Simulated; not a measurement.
**Cs: what changed settings do**

The task: vary one input for Cs at random, run each variation, and where one fails, undo its changes one group at a time.

Program: an electronic-structure code. Level of theory: DFT PBE, scalar-relativistic, plane waves, PAW for the reference; the trials change it, as their inputs show. These are calculated values, not measurements.

18 further runs of the same task are left out: 4 that didn't finish, 14 set aside as unsound or not needed.

### 1 The system as given

It takes space group Im-3m (No. 229, cubic). The conventional cell has a = 6.257 Å, b = 6.257 Å, c = 6.257 Å, α = 90.00°, β = 90.00°, γ = 90.00°.

Structure file:

```cif
data_structure
_symmetry_space_group_name_H-M 'P 1'
_symmetry_Int_Tables_number 1
_cell_length_a 5.4187
_cell_length_b 5.4187
_cell_length_c 5.4187
_cell_angle_alpha 109.471
_cell_angle_beta 109.471
_cell_angle_gamma 109.471
_cell_volume 122.48
loop_
_atom_site_label
_atom_site_type_symbol
_atom_site_fract_x
_atom_site_fract_y
_atom_site_fract_z
_atom_site_occupancy
Cs1 Cs 0.00000 0.00000 0.00000 1
```

Source of the structure: the Materials Project (structure only). It is taken as it stands there.

### 2 The reference input

The input, input.yaml:

```yaml
crystal:
  lattice:
    - [-3.1284650614, 3.1284650614, 3.1284650614]
    - [3.1284650614, -3.1284650614, 3.1284650614]
    - [3.1284650614, 3.1284650614, -3.1284650614]
  atoms:
    - { symbol: Cs, position: [0.0, 0.0, 0.0] }
basis:
  ecutwfc: 420
kpoints:
  mp_grid: { grid: [4, 4, 4] }
hamiltonian:
  xc: pbe
scf:
  occupations: { method: gaussian, width: 0.1 }
output:
  forces: true
  stress: true
  eigenvalues: true
```

Its results, from an earlier run: -5670.7094 eV/atom at zero smearing, pressure -0.04 GPa, largest force 0.000 eV/Å, no gap on the mesh, in 6 SCF cycles and 1.8 s.

These settings were drawn at random to show what each does; none of the numbers is a converged property of the crystal. Energies are extrapolated to zero smearing. Many trials also carry a cap on SCF cycles, which stays when other changes are undone.

### 3 Trial 1

input.yaml: that of step 2 with these lines changed.

```diff
@@ -8,9 +8,13 @@
 basis:
-  ecutwfc: 420
+  ecutwfc: "17 Ha"
+  precision: f64
 kpoints:
-  mp_grid: { grid: [4, 4, 4] }
+  mp_grid: { kspacing: 0.72 }
 hamiltonian:
-  xc: pbe
+  xc: lda
 scf:
-  occupations: { method: gaussian, width: 0.1 }
+  occupations: { method: fermi_dirac, width: 0.1 }
+  eigensolver: { mixed_precision: false }
+  convergence: { dr2_threshold: "1e-8 eV" }
+  max_iter: 93
 output:
```

Run with:

```sh
$ dft run input.yaml --threads 1 --pin off --max-ram 1331MiB --backend cpu --events-out ev --progress --plain --runs-dir out
```

The log of the run (excerpt; [...] marks lines left out):

```text
Warning: output.stress: scf.convergence.dr2_threshold = 1e-8 eV is looser than the 1e-10 eV advised for a printed stress (1e-10 eV for each atom of the cell: 1). What an SCF threshold leaves in a stress goes as its square root, and in the free energy as the threshold itself, and one [...]
Warning: RAYON_NUM_THREADS=1 ignored (pool sized by the plan → 1); use --threads N
[...]
Pseudopotentials: kind: paw
Pseudopotential: Cs, paw, valence charge 9, recommended cutoff 420 eV (normal), Cs.paw
Functional definition: SPW92
[...]
Crystal: 1 atoms, lattice volume = 122.477 Å³
Basis set: ecut = 462.593566181796 eV, 2779 PW (Γ)
Bands: 9, of which v1, the nominal top of the filled ones, is band 5 counted from 1 (4 counted from 0)
Symmetry: 48 space group operations
Space group: Im-3m (ITA 229), of the structure as read, at distance tolerance 5.0e-5 Å
k-points: 3 of 8
[...]
SCF iter   1: F=—  HF=-5504.733728 eV  |F-HF|=—  |Δ(HF+E_count)|=         —  Δρ=1.82e-3  dr2=7.42e-3  ethr=1.77e-3  ⟨swp⟩=5.7  Hψ=207  notcnv=0
[...]
SCF iter   6: F=-5504.736006 eV  HF=-5504.736006 eV  |F-HF|=8.37e-11  |Δ(HF+E_count)|=   1.44e-8  Δρ=4.77e-7  dr2=1.94e-10  ethr=1.11e-10  ⟨swp⟩=5.3  Hψ=128  notcnv=0
[...]
SCF converged after 6 iterations
Free energy (F): -5504.736006 eV
[...]
E sigma→0 (E₀):  -5504.683689 eV
Entropy (-TS):   -0.104634 eV (-104.634 meV/atom)
Fermi energy:    1.810989 eV
[...]
--- Forces (eV/Å), atoms counted from 1 ---
  atom   1  Cs     0.00000000    -0.00000000    -0.00000000
[...]
--- Stress (GPa, compression-positive) ---
       -0.746346       0.000000      -0.000000
       -0.000000      -0.746346       0.000000
        0.000000      -0.000000      -0.746346
  P = ⅓ Tr σ = -0.7463 GPa (-7.463 kbar)
--- Band table (eV) ---
  k-point 0: bands = ["-22.1369", "-8.8093", "-8.8093", "-8.8093", "0.1512", "4.1605", "4.1605", "4.1605", "5.0255"]
[...]
```

Wall time 1.3 s (1 thread of an x86-64 CPU, shared host); peak memory 0.3 GiB.

The run converges in 6 SCF iterations on 3 irreducible k-points: pressure -0.75 GPa, no gap on the mesh. It warns that the typed SCF threshold is loose for the stress.

### 4 Trial 2

input.yaml: that of step 2 with these lines changed.

```diff
@@ -14,3 +14,3 @@
 scf:
-  occupations: { method: gaussian, width: 0.1 }
+  occupations: { method: fermi_dirac }
 output:
```

Run with:

```sh
$ dft run input.yaml --threads 1 --pin off --max-ram 1331MiB --backend cpu --events-out ev --progress --plain --runs-dir out
```

The log of the run (excerpt; [...] marks lines left out):

```text
Warning: RAYON_NUM_THREADS=1 ignored (pool sized by the plan → 1); use --threads N
[...]
Pseudopotentials: kind: paw
Pseudopotential: Cs, paw, valence charge 9, recommended cutoff 420 eV (normal), Cs.paw
Functional definition: PBE
[...]
Crystal: 1 atoms, lattice volume = 122.477 Å³
Basis set: ecut = 420 eV, 2347 PW (Γ), exchange–correlation on 80×80×80 points (8 copies of the dense FFT grid, shifted against one another)
Bands: 9, of which v1, the nominal top of the filled ones, is band 5 counted from 1 (4 counted from 0)
Symmetry: 48 space group operations
Space group: Im-3m (ITA 229), of the structure as read, at distance tolerance 5.0e-5 Å
k-points: 8 of 64
[...]
SCF iter   1: F=—  HF=-5670.759580 eV  |F-HF|=—  |Δ(HF+E_count)|=         —  Δρ=3.30e-4  dr2=1.38e-4  ethr=1.77e-3  ⟨swp⟩=6.4  Hψ=571  notcnv=0
[...]
SCF iter   6: F=-5670.759908 eV  HF=-5670.759908 eV  |F-HF|=7.64e-11  |Δ(HF+E_count)|=   8.78e-9  Δρ=2.41e-7  dr2=6.34e-11  ethr=1.20e-10  ⟨swp⟩=2.2  Hψ=255  notcnv=0
[...]
SCF converged after 6 iterations
Free energy (F): -5670.759908 eV
[...]
E sigma→0 (E₀):  -5670.726981 eV
Entropy (-TS):   -0.065854 eV (-65.854 meV/atom)
Fermi energy:    1.965050 eV
[...]
--- Forces (eV/Å), atoms counted from 1 ---
  atom   1  Cs    -0.00000000     0.00000000    -0.00000000
[...]
--- Stress (GPa, compression-positive) ---
       -0.055792       0.000000       0.000000
        0.000000      -0.055792      -0.000000
        0.000000      -0.000000      -0.055792
  P = ⅓ Tr σ = -0.0558 GPa (-0.558 kbar)
--- Band table (eV; the first three rows and the last of 8) ---
  k-point 0: bands = ["-21.9177", "-8.6717", "-8.6717", "-8.6717", "0.3555", "4.4227", "4.4227", "4.4227", "5.2376"]
[...]
```

It took 1.9 s on 1 thread of an x86-64 CPU, shared host; peak memory 0.33 GiB.

The run converges in 6 SCF iterations on 8 irreducible k-points: energy 17.6 meV per atom below the reference, pressure -0.06 GPa, no gap on the mesh.

### 5 Trial 3

input.yaml: that of step 2 with these lines changed.

```diff
@@ -6,3 +6,3 @@
   atoms:
-    - { symbol: Cs, position: [0.0, 0.0, 0.0] }
+    - { symbol: Cs, position: [0.0, 0.0] }
 basis:
@@ -15,2 +15,3 @@
   occupations: { method: gaussian, width: 0.1 }
+  max_iter: 96
 output:
@@ -19 +20,5 @@
   eigenvalues: true
+relax:
+  adjacent_minimum: "off"
+  f_tol: 0.08
+  max_steps: 30
```

Run with:

```sh
$ dft run input.yaml --threads 1 --pin off --max-ram 1331MiB --backend cpu --events-out ev --progress --plain --runs-dir out
```

The log of the run:

```text
Error: YAML parse error: error: line 7 column 21: invalid length 2, expected an array of length 3
 --> <input>:7:21
  |
5 |     - [3.1284650614, 3.1284650614, -3.1284650614]
6 |   atoms:
7 |     - { symbol: Cs, position: [0.0, 0.0] }
  |                     ^ invalid length 2, expected an array of length 3
8 | basis:
9 |   ecutwfc: 420
  |
```

It took 0.02 s on 1 thread, shared host; peak memory 0.05 GiB.

The program refuses the input.

### 6 Trial 3, with the structure set back

input.yaml: that of step 5 with these lines changed.

```diff
@@ -6,3 +6,3 @@
   atoms:
-    - { symbol: Cs, position: [0.0, 0.0] }
+    - { symbol: Cs, position: [0.0, 0.0, 0.0] }
 basis:
```

Run with:

```sh
$ dft run input.yaml --threads 1 --pin off --max-ram 1331MiB --backend cpu --events-out ev --progress --plain --runs-dir out
```

The log of the run (excerpt; [...] marks lines left out):

```text
Warning: output.stress: scf.convergence.dr2_threshold = 1e-7 eV (the SCF's general default) is looser than the 1e-10 eV advised for a printed stress (1e-10 eV for each atom of the cell: 1). What an SCF threshold leaves in a stress goes as its square root, and in the free energy as the [...]
Warning: RAYON_NUM_THREADS=1 ignored (pool sized by the plan → 1); use --threads N
[...]
Pseudopotentials: kind: paw
Pseudopotential: Cs, paw, valence charge 9, recommended cutoff 420 eV (normal), Cs.paw
Functional definition: PBE
[...]
Crystal: 1 atoms, lattice volume = 122.477 Å³
Basis set: ecut = 420 eV, 2347 PW (Γ), exchange–correlation on 80×80×80 points (8 copies of the dense FFT grid, shifted against one another)
Bands: 9, of which v1, the nominal top of the filled ones, is band 5 counted from 1 (4 counted from 0)
Symmetry: 48 space group operations
Space group: Im-3m (ITA 229), of the structure as read, at distance tolerance 5.0e-5 Å
k-points: 8 of 64
[...]
SCF iter   6: F=-5670.721993 eV  HF=-5670.721993 eV  |F-HF|=5.46e-12  |Δ(HF+E_count)|=   8.32e-9  Δρ=1.12e-7  dr2=2.07e-11  ethr=1.50e-10  ⟨swp⟩=4.4  Hψ=318  notcnv=0
[...]
relax step   1: F+E_penalty+E_count = -5670.72199253 eV  Δ(F+E_penalty+E_count) = +0.000e0 eV  max|allowed force component| = 0.000e0 eV/Å  Δτ_max = 0.0000 Å  (6 SCF iters, accepted)
SCF converged after 6 iterations
Free energy (F): -5670.721993 eV
[...]
E sigma→0 (E₀):  -5670.709376 eV
Entropy (-TS):   -0.025234 eV (-25.234 meV/atom)
Fermi energy:    1.978149 eV
[...]
--- Forces (eV/Å), atoms counted from 1 ---
  atom   1  Cs    -0.00000000     0.00000000     0.00000000
[...]
--- Stress (GPa, compression-positive) ---
       -0.043750      -0.000000      -0.000000
        0.000000      -0.043750      -0.000000
       -0.000000       0.000000      -0.043750
  P = ⅓ Tr σ = -0.0437 GPa (-0.437 kbar)
--- Band table (eV; the first three rows and the last of 8) ---
  k-point 0: bands = ["-21.9193", "-8.6733", "-8.6733", "-8.6733", "0.3546", "4.4220", "4.4220", "4.4220", "5.2367"]
[...]
--- Relaxed structure (1 steps of the walk, 1 accepted, 0 SCFs on fresh bases) ---
  F+E_penalty+E_count = -5670.72199253 eV   max|allowed force component| = 0.000e0 eV/Å
  atoms:
    - { symbol: Cs, position: [0.0, 0.0, 0.0] }
```

Wall time 2.5 s (1 thread of an x86-64 CPU, shared host); peak memory 0.35 GiB.

The relaxation ends after 1 steps and 6 SCF iterations, 0.00 meV per atom under its start, at 122.48 Å³/atom: the reference's energy to 0.01 meV per atom, pressure -0.04 GPa, no gap on the mesh.

### 7 Trial 4

input.yaml: that of step 2 with these lines changed.

```diff
@@ -8,5 +8,6 @@
 basis:
-  ecutwfc: 420
+  ecutwfc: 240
 kpoints:
   mp_grid: { grid: [4, 4, 4] }
+  band_path: { path: [VBM, CBM], npoints: 5 }
 hamiltonian:
@@ -14,3 +15,5 @@
 scf:
-  occupations: { method: gaussian, width: 0.1 }
+  occupations: { method: tetrahedron }
+  eigensolver: { kind: davidson }
+  max_iter: 57
 output:
```

Run with:

```sh
$ dft run input.yaml --threads 1 --pin off --max-ram 1331MiB --backend cpu --events-out ev --progress --plain --runs-dir out
```

The log of the run (excerpt; [...] marks lines left out):

```text
Warning: output.forces, output.stress, relax.cell or npt_langevin: where a Kohn–Sham band that disperses or a degenerate level is filled in part under the method tetrahedron, the forces or the stress that this run publishes need not agree with its energy (scf.occupations.method in the [...]
Warning: basis.ecutwfc = 240 eV is below the records' recommended 420 eV, and the density's cutoff is lower with it unless basis.ecutrho_ratio is high enough to keep the records' density cutoff: compare with a run at a higher cutoff
Warning: RAYON_NUM_THREADS=1 ignored (pool sized by the plan → 1); use --threads N
[...]
Pseudopotentials: kind: paw
Pseudopotential: Cs, paw, valence charge 9, recommended cutoff 420 eV (normal), Cs.paw
Functional definition: PBE
[...]
davidson cushion auto → on  (no smearing: the cushion is to keep the highest requested band from converging to the state above it; pin scf.eigensolver.cushion to override)
Crystal: 1 atoms, lattice volume = 122.477 Å³
Basis set: ecut = 240 eV, 1055 PW (Γ), exchange–correlation on 60×60×60 points (8 copies of the dense FFT grid, shifted against one another)
[...]
NSCF: frozen V_eff on 16 k-points
NSCF: frozen V_eff on 5 k-points
NSCF: frozen V_eff on 7 k-points
NSCF: frozen V_eff on 14 k-points
NSCF: frozen V_eff on 4 k-points
NSCF: frozen V_eff on 4 k-points
NSCF: frozen V_eff on 2 k-points
NSCF: frozen V_eff on 2 k-points
NSCF: frozen V_eff on 2 k-points
NSCF: frozen V_eff on 2 k-points
NSCF: frozen V_eff on 2 k-points
WARN: the band path's VBM lies 2.588 eV over its CBM: any gap on the run's own k-points comes from their sampling
NSCF: frozen V_eff on 6 k-points
SCF converged after 5 iterations
Stability not checked: this state was not tested for a lower state beside it, because cold or Methfessel-Paxton smearing, or corrected tetrahedra, fill the levels in a way that the test cannot read (fill_not_monotonic; see scf.lower_state_search)
Free energy (F): -5670.743454 eV
[...]
E sigma→0 (E₀):  -5670.743454 eV
Entropy (-TS):   0.002887 eV (2.887 meV/atom)
Fermi energy:    1.991513 eV
[...]
--- Forces (eV/Å), atoms counted from 1 ---
  atom   1  Cs     0.00000000    -0.00000000    -0.00000000
[...]
--- Stress (GPa, compression-positive) ---
       -0.076737       0.000000       0.000000
        0.000000      -0.076737      -0.000000
       -0.000000       0.000000      -0.076737
  P = ⅓ Tr σ = -0.0767 GPa (-0.767 kbar)
--- Band table (eV; the first three rows and the last of 8) ---
  k-point 0: bands = ["-21.9415", "-8.6829", "-8.6829", "-8.6829", "0.3554", "4.4179", "4.4179", "4.4179", "5.2350"]
[...]
```

Wall time 3.8 s (1 thread of an x86-64 CPU, shared host); peak memory 0.28 GiB.

The run converges in 5 SCF iterations on 8 irreducible k-points: energy 34.1 meV per atom below the reference, pressure -0.08 GPa, no gap on the mesh. It warns that the cutoff lies under the recommended one; that forces and stress under tetrahedra may miss the energy's slope.

### 8 Trial 5

The input, input.yaml:

```yaml
crystal:
  lattice:
    - [-3.1284650614, 3.1284650614, 3.1284650614]
    - [3.1284650614, -3.1284650614, 3.1284650614]
    - [3.1284650614, 3.1284650614, -3.1284650614]
  atoms:
    - { symbol: Cs, position: [0.0079911393, 0.0079911393, 0.0] }
basis:
  ecutwfc: 420
kpoints:
  mp_grid: { grid: [1, 2, 1] }
hamiltonian:
  xc: revpbe
scf:
  occupations: { method: tetrahedron_uncorrected }
output:
  forces: true
  stress: true
  eigenvalues: true
```

Run with:

```sh
$ dft run input.yaml --threads 1 --pin off --max-ram 1331MiB --backend cpu --events-out ev --progress --plain --runs-dir out
```

The log of the run (excerpt; [...] marks lines left out):

```text
Warning: crystal.symmetry: narrowed to the stabiliser of the k-point mesh — unitary ops 48 → 8; excluded 40 operations that carry a point of the 1×2×1 mesh (shift [0, 0, 0]) off the mesh (the run samples exactly the mesh kpoints.mp_grid names, as under crystal.symmetry.detect: false, and [...]
Warning: RAYON_NUM_THREADS=1 ignored (pool sized by the plan → 1); use --threads N
band count auto-derived: 10 (N_el = 9.0; filled up to band 5; 9 by the electrons, moments and atoms)
[...]
Pseudopotentials: kind: paw
Pseudopotential: Cs, paw, valence charge 9, recommended cutoff 420 eV (normal), Cs.paw
Functional definition: revPBE
[...]
Crystal: 1 atoms, lattice volume = 122.477 Å³
Basis set: ecut = 420 eV, 2347 PW (Γ), exchange–correlation on 80×80×80 points (8 copies of the dense FFT grid, shifted against one another)
Bands: 10, of which v1, the nominal top of the filled ones, is band 5 counted from 1 (4 counted from 0)
Symmetry: 8 space group operations
k-points: 2
[...]
SCF iter   1: F=—  HF=-5678.143469 eV  |F-HF|=—  |Δ(HF+E_count)|=         —  Δρ=1.78e-3  dr2=1.45e-2  ethr=1.77e-3  ⟨swp⟩=6.0  Hψ=160  notcnv=0
[...]
SCF iter   7: F=-5678.148487 eV  HF=-5678.148487 eV  |F-HF|=5.85e-8  |Δ(HF+E_count)|=   4.93e-7  Δρ=3.85e-6  dr2=4.33e-8  ethr=1.11e-9  ⟨swp⟩=5.5  Hψ=108  notcnv=0
[...]
SCF converged after 7 iterations
Free energy (F): -5678.148487 eV
[...]
E sigma→0 (E₀):  -5678.148487 eV
Fermi energy:    1.321569 eV
[...]
--- Forces (eV/Å), atoms counted from 1 ---
  atom   1  Cs     0.00000000     0.00000000     0.00000000
[...]
--- Stress (GPa, compression-positive) ---
       -0.090092      -0.000000      -0.093850
        0.000000      -0.245535       0.000000
       -0.093850       0.000000      -0.090092
  P = ⅓ Tr σ = -0.1419 GPa (-1.419 kbar)
--- Band table (eV) ---
  k-point 0: bands = ["-21.7884", "-8.5991", "-8.5540", "-8.5470", "0.5084", "4.5775", "4.5863", "4.6214", "5.3767", "5.3972"]
[...]
```

Run time: 1.6 s. Hardware: 1 thread of an x86-64 CPU, shared host; peak memory 0.32 GiB.

The run converges in 7 SCF iterations on 2 irreducible k-points: pressure -0.14 GPa, no gap on the mesh. It warns that the mesh lowers the symmetry.

### 9 Trial 6

input.yaml: that of step 2 with these lines changed.

```diff
@@ -14,3 +14,4 @@
 scf:
-  occupations: { method: gaussian, width: 0.1 }
+  occupations: { method: explicit }
+  max_iter: 90
 output:
```

Run with:

```sh
$ dft run input.yaml --threads 1 --pin off --max-ram 1331MiB --backend cpu --events-out ev --progress --plain --runs-dir out
```

The log of the run:

```text
Error: invalid value for `scf.occupations.values`: required for method: explicit
```

It took 0.03 s on 1 thread, shared host; peak memory 0.05 GiB.

The program refuses the input.

With the occupations set back no drawn change is left, and the reference run shows that this converges.

### 10 Trial 7

input.yaml: that of step 2 with these lines changed.

```diff
@@ -10,7 +10,10 @@
 kpoints:
-  mp_grid: { grid: [4, 4, 4] }
+  mp_grid: { kspacing: 0.44 }
 hamiltonian:
-  xc: pbe
+  xc: pbesol
+  dispersion: none
 scf:
   occupations: { method: gaussian, width: 0.1 }
+  eigensolver: { kind: davidson }
+  max_iter: 74
 output:
@@ -19 +22,4 @@
   eigenvalues: true
+magnetization:
+  spin_polarized: true
+  per_species: { Xx: 2.0 }
```

Run with:

```sh
$ dft run input.yaml --threads 1 --pin off --max-ram 1331MiB --backend cpu --events-out ev --progress --plain --runs-dir out
```

The log of the run:

```text
Error: YAML parse error: error: line 25 column 18: `Xx` is not an element symbol (H … Og, case-exact)
  --> <input>:25:18
   |
23 | magnetization:
24 |   spin_polarized: true
25 |   per_species: { Xx: 2.0 }
   |                  ^ `Xx` is not an element symbol (H … Og, case-exact)
```

It took 0.02 s on 1 thread, shared host; peak memory 0.05 GiB.

The program refuses the input.

### 11 Trial 7, with the spin settings set back

input.yaml: that of step 10 with these lines changed.

```diff
@@ -22,4 +22 @@
   eigenvalues: true
-magnetization:
-  spin_polarized: true
-  per_species: { Xx: 2.0 }
```

Run with:

```sh
$ dft run input.yaml --threads 1 --pin off --max-ram 1331MiB --backend cpu --events-out ev --progress --plain --runs-dir out
```

The log of the run (excerpt; [...] marks lines left out):

```text
Warning: RAYON_NUM_THREADS=1 ignored (pool sized by the plan → 1); use --threads N
[...]
Pseudopotentials: kind: paw
Pseudopotential: Cs, paw, valence charge 9, recommended cutoff 420 eV (normal), Cs.paw
Functional definition: PBEsol
[...]
Crystal: 1 atoms, lattice volume = 122.477 Å³
Basis set: ecut = 420 eV, 2347 PW (Γ), exchange–correlation on 80×80×80 points (8 copies of the dense FFT grid, shifted against one another)
Bands: 9, of which v1, the nominal top of the filled ones, is band 5 counted from 1 (4 counted from 0)
Symmetry: 48 space group operations
Space group: Im-3m (ITA 229), of the structure as read, at distance tolerance 5.0e-5 Å
k-points: 8 of 64
[...]
SCF iter   1: F=—  HF=-5585.743604 eV  |F-HF|=—  |Δ(HF+E_count)|=         —  Δρ=5.10e-4  dr2=3.88e-4  ethr=1.77e-3  ⟨swp⟩=14.4  Hψ=535  notcnv=0
[...]
SCF iter   6: F=-5585.744158 eV  HF=-5585.744158 eV  |F-HF|=2.34e-10  |Δ(HF+E_count)|=   1.28e-9  Δρ=4.91e-7  dr2=2.90e-10  ethr=3.17e-11  ⟨swp⟩=4.5  Hψ=165  notcnv=0
[...]
SCF converged after 6 iterations
Free energy (F): -5585.744158 eV
[...]
E sigma→0 (E₀):  -5585.731558 eV
Entropy (-TS):   -0.025201 eV (-25.201 meV/atom)
Fermi energy:    1.900947 eV
[...]
--- Forces (eV/Å), atoms counted from 1 ---
  atom   1  Cs    -0.00000000    -0.00000000     0.00000000
[...]
--- Stress (GPa, compression-positive) ---
       -0.161395       0.000000       0.000000
       -0.000000      -0.161395       0.000000
       -0.000000      -0.000000      -0.161395
  P = ⅓ Tr σ = -0.1614 GPa (-1.614 kbar)
--- Band table (eV; the first three rows and the last of 8) ---
  k-point 0: bands = ["-21.9963", "-8.7204", "-8.7204", "-8.7204", "0.2750", "4.3547", "4.3547"]
[...]
```

It took 2.8 s on 1 thread of an x86-64 CPU, shared host; peak memory 0.33 GiB.

The run converges in 6 SCF iterations on 8 irreducible k-points: pressure -0.16 GPa, no gap on the mesh.

[end of part 1 of 2]
